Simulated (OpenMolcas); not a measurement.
# Os⁵⁺ among point charges: CASSCF and CASPT2 levels and susceptibility

How does a field of 2 point charges split the states of Os⁵⁺, and what χT follows?

Method: state-averaged CASSCF and CASPT2, spin-orbit coupling by RASSI with atomic mean-field integrals. Code: OpenMolcas 26.06.

## (1) Starting point

| Property | Result |
| --- | --- |
| Species | Os⁵⁺ (osmium, Z = 76, 71 electrons) |
| Basis | ANO-RCC-VDZP [7s6p4d2f1g], 68 functions |
| Scalar Hamiltonian | DKH2, point nucleus |
| Inactive shells | 1s 2s 2p 3s 3p 3d 4s 4p 4d 4f 5s 5p |
| Active space | 3 electrons in 5 orbitals (5d) |
| Some configurations of this space | 5d3 |
| Orbitals | optimised for each spin and parity, averaged over all roots |

The outer shells:

5d3
```
5d [↑ ][↑ ][↑ ][  ][  ]
```

The ion sits among 2 point charges of -1.5 e arranged as a linear pair (D∞h), 1.8 Å from the ion.

Each step is its own input file, run in one work folder so that later steps find the files of earlier ones. Labels, J, g values, rates, χT and fits are worked out afterwards by a script from the matrices that RASSI stores. The input lists half of the charges; inversion (Group=XYZ) makes the rest.

## (2) One- and two-electron integrals

Contents of a.inp:

```
&GATEWAY
Coord
1

Os 0.0 0.0 0.0
Basis=ANO-RCC-VDZP
Group=XYZ
NoMove
AngMom=0.0 0.0 0.0
AMFI
XField
1 Angstrom 0
0.000000 0.000000 1.800000 -1.500000
&SEWARD
```

Command:

```console
$ OMP_NUM_THREADS=1 MOLCAS_MEM=1689 MOLCAS_PROJECT=a pymolcas a.inp > a.log
```

What it wrote:

```text
Basis set label: OS.ANO-RCC...7S6P4D2F1G.

      Electronic valence basis set:
      ------------------
      Associated Effective Charge  76.000000 au
      Associated Actual Charge     76.000000 au
      Nuclear Model: Point charge

      Shell  nPrim  nBasis  Cartesian Spherical Contaminant
         s      24       7        X
         p      21       6        X
         d      15       4                 X
         f      11       2                 X
         g       4       1                 X
                  Relativistic Douglas-Kroll-Hess integrals:
                    - DKH order of Hamiltonian: 2
                    - DKH order of Properties : 0
                  Atomic mean-field integrals
```

## (3) Reference wave functions, quartets of even parity, 10 roots

Contents of a.inp:

```
&RASSCF
FileOrb=start.orb
Symmetry=1
Spin=4
nActEl=3 0 0
Inactive=15 19
Ras2=5 0
CIRoot=10 10 1
SDav=10
CIMx=300
Iter=120 100
PrWF=0.3
OrbListing=Nothing
MaxOrb=0
>>> COPY $Project.JobIph JOB001
```

start.orb holds the contracted functions of the basis, ordered by shell, or the orbitals of the step before.

What it wrote (excerpt; [...] marks lines left out):

```text
[...]
      Number of active orbitals                  5
[...]
      Spin quantum number                      1.5
[...]
      Active orbitals                            5   0
[...]
      Number of CSFs                            10
      Number of root(s) required                10
[...]
      Convergence after  9 iterations
[...]
      Natural orbitals and occupation numbers for root  1
      sym 1:   1.000000   0.042712   0.042712   0.957288   0.957288
      Natural orbitals and occupation numbers for root  2
      sym 1:   1.000000   0.957288   0.042712   0.957288   0.042712
      Natural orbitals and occupation numbers for root  3
      sym 1:   0.978138   0.021862   1.000000   0.021862   0.978138
::    RASSCF root number  1 Total energy: -17236.72735437
::    RASSCF root number  2 Total energy: -17236.72735437
::    RASSCF root number  3 Total energy: -17236.70790114
[...]
::    RASSCF root number  7 Total energy: -17236.65465949
::    RASSCF root number  8 Total energy: -17236.62114198
::    RASSCF root number  9 Total energy: -17236.62114198
::    RASSCF root number 10 Total energy: -17236.54073959
```

## (4) Reference wave functions, doublets of even parity, 40 roots

Contents of a.inp:

```
&RASSCF
FileOrb=start.orb
Symmetry=1
Spin=2
nActEl=3 0 0
Inactive=15 19
Ras2=5 0
CIRoot=40 40 1
SDav=40
CIMx=300
Iter=120 100
PrWF=0.3
OrbListing=Nothing
MaxOrb=0
>>> COPY $Project.JobIph JOB002
```

What it wrote (excerpt; [...] marks lines left out):

```text
[...]
      Number of active orbitals                  5
[...]
      Spin quantum number                      0.5
[...]
      Active orbitals                            5   0
[...]
      Number of CSFs                            40
      Number of root(s) required                40
[...]
      Convergence after  7 iterations
[...]
      Natural orbitals and occupation numbers for root  1
      sym 1:   1.711682   0.166589   0.166589   0.877768   0.077371
      Natural orbitals and occupation numbers for root  2
      sym 1:   0.877768   0.166589   0.077371   1.711682   0.166589
      Natural orbitals and occupation numbers for root  3
      sym 1:   1.000000   0.500000  -0.000000   1.000000   0.500000
::    RASSCF root number  1 Total energy: -17236.67111263
::    RASSCF root number  2 Total energy: -17236.67111263
::    RASSCF root number  3 Total energy: -17236.66831504
[...]
::    RASSCF root number 27 Total energy: -17236.54834534
::    RASSCF root number 28 Total energy: -17236.54834534
::    RASSCF root number 29 Total energy: -17236.52617586
::    RASSCF root number 30 Total energy: -17236.52617586
```

## (5) RASSI: spin-orbit coupling between the states

Contents of a.inp:

```
&RASSI
NrOfJobIphs=2 10 40
1 2 3 4 5 6 7 8 9 10
1 2 3 4 5 6 7 8 9 10 11 12 13 14 15 16 17 18 19 20 21 22 23 24 25 26 27
28 29 30 31 32 33 34 35 36 37 38 39 40
IphNames
JOB001
JOB002
EJob
SpinOrbit
DIPRint=1.0
SOCoupling=1000.0
Subsets=2
Property=9
'ANGMOM' 1 'ANGMOM' 2 'ANGMOM' 3 'MLTPL  1' 1 'MLTPL  1' 2 'MLTPL  1' 3
'AMFI' 1 'AMFI' 2 'AMFI' 3
SOProperty=3
'ANGMOM' 1 'ANGMOM' 2 'ANGMOM' 3
```

What it wrote:

```text
SPIN-FREE ENERGIES:
  (Shifted by EMIN (a.u.) =     -17236.7273543663)

 SF State       Relative EMIN(au)   Rel lowest level(eV)    D:o, cm**(-1)      L_eff

     1             0.0000000000        0.0000000000              0.0000         2.5
     2             0.0000000000        0.0000000000              0.0000         2.5
     3             0.0194532213        0.5293491198           4269.4886         2.8
     4             0.0349959998        0.9522896685           7680.7342         3.0
     5             0.0349959998        0.9522896685           7680.7342         3.0
    11             0.0562417376        1.5304156460          12343.6346         3.5
    12             0.0562417376        1.5304156460          12343.6346         3.5
    13             0.0590393230        1.6065418214          12957.6336         5.0
    14             0.0590393230        1.6065418214          12957.6336         5.0
    15             0.0706212864        1.9217031006          15499.5808         4.0
    16             0.0706212864        1.9217031006          15499.5808         4.0
    17             0.0715456756        1.9468570128          15702.4608         1.8
    18             0.0715456756        1.9468570128          15702.4608         1.8
     6             0.0726948740        1.9781282947          15954.6807         3.0
     7             0.0726948740        1.9781282947          15954.6807         3.0
    19             0.0895069497        2.4356081787          19644.5048         3.9
    20             0.0895069497        2.4356081787          19644.5048         3.9
    21             0.0912699358        2.4835814752          20031.4355         4.3
    22             0.0912699358        2.4835814752          20031.4355         4.3
     8             0.1062123852        2.8901862371          23310.9241         1.8
     9             0.1062123852        2.8901862371          23310.9241         1.8
    23             0.1073887681        2.9221972472          23569.1103         3.7
    24             0.1129016742        3.0722110641          24779.0533         4.7
    25             0.1129016742        3.0722110641          24779.0533         4.7
    26             0.1180889665        3.2133644785          25917.5324         3.0
    27             0.1180889665        3.2133644785          25917.5324         3.0
    28             0.1218981014        3.3170163189          26753.5409         1.1
    29             0.1253577762        3.4111588660          27512.8517         2.3
    30             0.1403226265        3.8183731875          30797.2567         4.4
    31             0.1510572354        4.1104767766          33153.2310         4.7
    32             0.1510572354        4.1104767766          33153.2310         4.7
    33             0.1552169273        4.2236677614          34066.1779         3.9
    34             0.1552169273        4.2236677614          34066.1779         3.9
    35             0.1658895094        4.5140835132          36408.5389         4.6
    36             0.1658895094        4.5140835132          36408.5389         4.6
    37             0.1790090311        4.8710838879          39287.9411         2.5
    38             0.1790090311        4.8710838879          39287.9411         2.5
    10             0.1866147737        5.0780466866          40957.2087         1.3
    39             0.2011785058        5.4743460266          44153.5784         3.4
    40             0.2011785058        5.4743460266          44153.5784         3.4
Eigenvalues of complex Hamiltonian:
   -----------------------------------
  (Shifted by EMIN (a.u.) =     -17236.7273543663)

 SO State       Relative EMIN(au)   Rel lowest level(eV)    D:o, cm**(-1)     J-value

     1            -0.0530475230        0.0000000000              0.0000         1.5
     2            -0.0530475230        0.0000000000              0.0000         1.5
     3            -0.0299008886        0.6298520089           5080.0991         1.6
     4            -0.0299008886        0.6298520089           5080.0991         1.6
     5            -0.0239686461        0.7912765493           6382.0758         2.3
     6            -0.0239686461        0.7912765493           6382.0758         2.3
     7            -0.0098482270        1.1755127283           9481.1496         2.2
     8            -0.0098482270        1.1755127283           9481.1496         2.2
     9             0.0001772297        1.4483193024          11681.4830         1.9
    10             0.0001772297        1.4483193024          11681.4830         1.9
    11             0.0104003598        1.7265048452          13925.2007         2.9
    12             0.0104003598        1.7265048452          13925.2007         2.9
    13             0.0174582200        1.9185590058          15474.2220         3.4
    14             0.0174582200        1.9185590058          15474.2220         3.4
    15             0.0217413919        2.0351100497          16414.2695         2.4
    16             0.0217413919        2.0351100497          16414.2695         2.4
    17             0.0220181049        2.0426397945          16475.0010         2.3
    18             0.0220181049        2.0426397945          16475.0010         2.3
    19             0.0247785489        2.1177553004          17080.8484         3.7
    20             0.0247785489        2.1177553004          17080.8484         3.7
    21             0.0257900593        2.1452799009          17302.8493         1.7
    22             0.0257900593        2.1452799009          17302.8493         1.7
    23             0.0419328387        2.5845473060          20845.7799         2.5
    24             0.0419328387        2.5845473060          20845.7799         2.5
    25             0.0436511584        2.6313051680          21222.9074         3.1
    26             0.0436511584        2.6313051680          21222.9074         3.1
    27             0.0483456697        2.7590493295          22253.2336         1.9
    28             0.0483456697        2.7590493295          22253.2336         1.9
    29             0.0585928181        3.0378884403          24502.2227         2.9
    30             0.0585928181        3.0378884403          24502.2227         2.9
    31             0.0587806832        3.0430005119          24543.4543         2.3
    32             0.0587806832        3.0430005119          24543.4543         2.3
    33             0.0617664980        3.1242486714          25198.7649         2.8
    34             0.0617664980        3.1242486714          25198.7649         2.8
    35             0.0688058527        3.3157992706          26743.7247         2.1
    36             0.0688058527        3.3157992706          26743.7247         2.1
    37             0.0705353562        3.3628614576          27123.3068         1.9
    38             0.0705353562        3.3628614576          27123.3068         1.9
    39             0.0709322284        3.3736609003          27210.4102         2.3
    40             0.0709322284        3.3736609003          27210.4102         2.3
    41             0.0731565154        3.4341868330          27698.5848         2.8
Weights of the five most important spin-orbit-free states for each spin-orbit state.

 SO State  Total energy (au)           Spin-free states, spin, and weights
 -------------------------------------------------------------------------------------------------------
    1        -0.053048       1 1.5  0.2430    2 1.5  0.2430    3 1.5  0.1778   17 0.5  0.0794   18 0.5  0.0794
    2        -0.053048       1 1.5  0.2430    2 1.5  0.2430    3 1.5  0.1778   17 0.5  0.0794   18 0.5  0.0794
    3        -0.029901       2 1.5  0.2838    1 1.5  0.2838    3 1.5  0.1523    4 1.5  0.0875    5 1.5  0.0875
    4        -0.029901       2 1.5  0.2838    1 1.5  0.2838    3 1.5  0.1523    5 1.5  0.0875    4 1.5  0.0875
    5        -0.023969       2 1.5  0.4036    1 1.5  0.4036    3 1.5  0.0727    5 1.5  0.0260    4 1.5  0.0260
    6        -0.023969       2 1.5  0.4036    1 1.5  0.4036    3 1.5  0.0727    5 1.5  0.0260    4 1.5  0.0260
    7        -0.009848       1 1.5  0.3154    2 1.5  0.3154   12 0.5  0.1080   11 0.5  0.1080    4 1.5  0.0545
    8        -0.009848       1 1.5  0.3154    2 1.5  0.3154   12 0.5  0.1080   11 0.5  0.1080    4 1.5  0.0545
    9         0.000177       5 1.5  0.1559    4 1.5  0.1559    3 1.5  0.1539    7 1.5  0.1472    6 1.5  0.1472
   10         0.000177       5 1.5  0.1559    4 1.5  0.1559    3 1.5  0.1539    7 1.5  0.1472    6 1.5  0.1472
   11         0.010400       5 1.5  0.3078    4 1.5  0.3078    3 1.5  0.2011    1 1.5  0.0537    2 1.5  0.0537
   12         0.010400       5 1.5  0.3078    4 1.5  0.3078    3 1.5  0.2011    1 1.5  0.0537    2 1.5  0.0537
```

Time for these steps: 11 s (1 thread of Arm Neoverse V1, shared host).

States without spin-orbit coupling:

| state | degeneracy | E (cm-1) | free-ion L (%) |
| --- | --- | --- | --- |
| 4Pi | 2 | 0 | F (69) |
| 4Sigma | 1 | 4269 | F (90) |
| 4Delta | 2 | 7681 | F (100) |
| 2Delta | 2 | 12344 | G (34) |
| 2H | 2 | 12958 | H (100) |
| 2Phi | 2 | 15500 | G (58) |
| 2Pi | 2 | 15702 | D (48) |
| 4Phi | 2 | 15955 | F (100) |
| 2Pi | 2 | 19645 | G (62) |
| 2Gamma | 2 | 20031 | G (74) |
| 4Pi | 2 | 23311 | P (69) |
| 2Sigma | 1 | 23569 | G (82) |
| 2Gamma | 2 | 24779 | H (74) |
| 2Delta | 2 | 25918 | D (48) |
| 2Sigma | 1 | 26754 | P (98) |
| 2Sigma | 1 | 27513 | D (87) |
| 2Sigma | 1 | 30797 | H (68) |
| 2Phi | 2 | 33153 | H (70) |
| 2Pi | 2 | 34066 | H (40) |
| 2Delta | 2 | 36409 | H (80) |
| 2Pi | 2 | 39288 | D (48) |
| 4Sigma | 1 | 40957 | P (90) |
| 2Phi | 2 | 44154 | F (78) |
| 2Delta | 2 | 49350 | D (67) |

With spin-orbit coupling:

```json
{"E (cm-1)": "0.0", "Degeneracy": "2", "2S+1": "4", "g": "0.49 0.69 0.69"}
{"E (cm-1)": "5080", "Degeneracy": "2", "2S+1": "4", "g": "0.00 0.00 3.85"}
{"E (cm-1)": "6382", "Degeneracy": "2", "2S+1": "4", "g": "0.11 0.11 3.07"}
{"E (cm-1)": "9481", "Degeneracy": "2", "2S+1": "4", "g": "0.00 0.00 7.19"}
{"E (cm-1)": "11681", "Degeneracy": "2", "2S+1": "4", "g": "0.00 0.00 2.25"}
{"E (cm-1)": "13925", "Degeneracy": "2", "2S+1": "4", "g": "0.37 0.84 0.84"}
{"E (cm-1)": "15474", "Degeneracy": "2", "2S+1": "4", "g": "0.00 0.00 4.73"}
{"E (cm-1)": "16414", "Degeneracy": "2", "2S+1": "4", "g": "0.00 0.00 5.67"}
{"E (cm-1)": "16475", "Degeneracy": "2", "2S+1": "2", "g": "0.00 0.00 8.57"}
{"E (cm-1)": "17081", "Degeneracy": "2", "2S+1": "4", "g": "0.90 4.94 4.94"}
{"E (cm-1)": "17303", "Degeneracy": "2", "2S+1": "2", "g": "0.00 0.00 8.70"}
{"E (cm-1)": "20846", "Degeneracy": "2", "2S+1": "2", "g": "0.00 0.00 6.28"}
{"E (cm-1)": "21223", "Degeneracy": "2", "2S+1": "4", "g": "0.00 0.00 1.27"}
{"E (cm-1)": "22253", "Degeneracy": "2", "2S+1": "2", "g": "0.53 1.88 1.88"}
{"E (cm-1)": "24502", "Degeneracy": "2", "2S+1": "4", "g": "0.00 0.00 4.33"}
{"E (cm-1)": "24543", "Degeneracy": "2", "2S+1": "4", "g": "0.00 0.00 7.44"}
{"E (cm-1)": "25199", "Degeneracy": "2", "2S+1": "2", "g": "0.00 0.00 2.66"}
{"E (cm-1)": "26744", "Degeneracy": "2", "2S+1": "4", "g": "0.77 0.77 2.60"}
{"E (cm-1)": "27123", "Degeneracy": "2", "2S+1": "2", "g": "0.00 0.00 12.00"}
{"E (cm-1)": "27210", "Degeneracy": "2", "2S+1": "2", "g": "0.00 0.00 8.10"}
{"E (cm-1)": "27699", "Degeneracy": "2", "2S+1": "2", "g": "0.00 0.00 3.78"}
{"E (cm-1)": "29967", "Degeneracy": "2", "2S+1": "4", "g": "0.00 0.00 10.56"}
{"E (cm-1)": "30512", "Degeneracy": "2", "2S+1": "2", "g": "0.46 1.23 1.23"}
{"E (cm-1)": "31930", "Degeneracy": "2", "2S+1": "2", "g": "0.00 0.00 4.82"}
```

The table of states holds 24 of 29 computed; the rest, higher up, is left out. Principal g values are given for doublets only; a zero marks a field direction without first-order Zeeman splitting.

Powder χT (cm³ K/mol): 0.04 at 2 K, 0.04 at 5 K, 0.04 at 10 K, 0.04 at 20 K, 0.04 at 50 K, 0.05 at 100 K, 0.05 at 150 K, 0.06 at 200 K, 0.06 at 250 K, 0.06 at 300 K.

Orbitals of the lowest block (energies include the constant potential of the surroundings):

| shell | space | energy (hartree) | mean occupation | ⟨r²⟩ (bohr²) |
| --- | --- | --- | --- | --- |
| 1s | inactive | -2725.1879 | 2.000 | 0.000402 |
| 2s | inactive | -481.4729 | 2.000 | 0.00656 |
| 2p | inactive | -421.2991 | 6.000 | 0.00546 |
| 3s | inactive | -115.5172 | 2.000 | 0.0428 |
| 3p | inactive | -97.4191 | 6.000 | 0.0435 |
| 3d | inactive | -76.2658 | 10.000 | 0.0364 |
| 4s | inactive | -26.7566 | 2.000 | 0.211 |
| 4p | inactive | -20.6814 | 6.000 | 0.239 |
| 4d | inactive | -12.8047 | 10.000 | 0.277 |
| 4f | inactive | -4.0399 | 14.000 | 0.368 |
| 5s | inactive | -5.3410 | 2.000 | 1.15 |
| 5p | inactive | -3.6188 | 6.000 | 1.47 |
| 5d | RAS2 |  | 3.000 | 2.57 |

(Continued in part 2 of 2.)
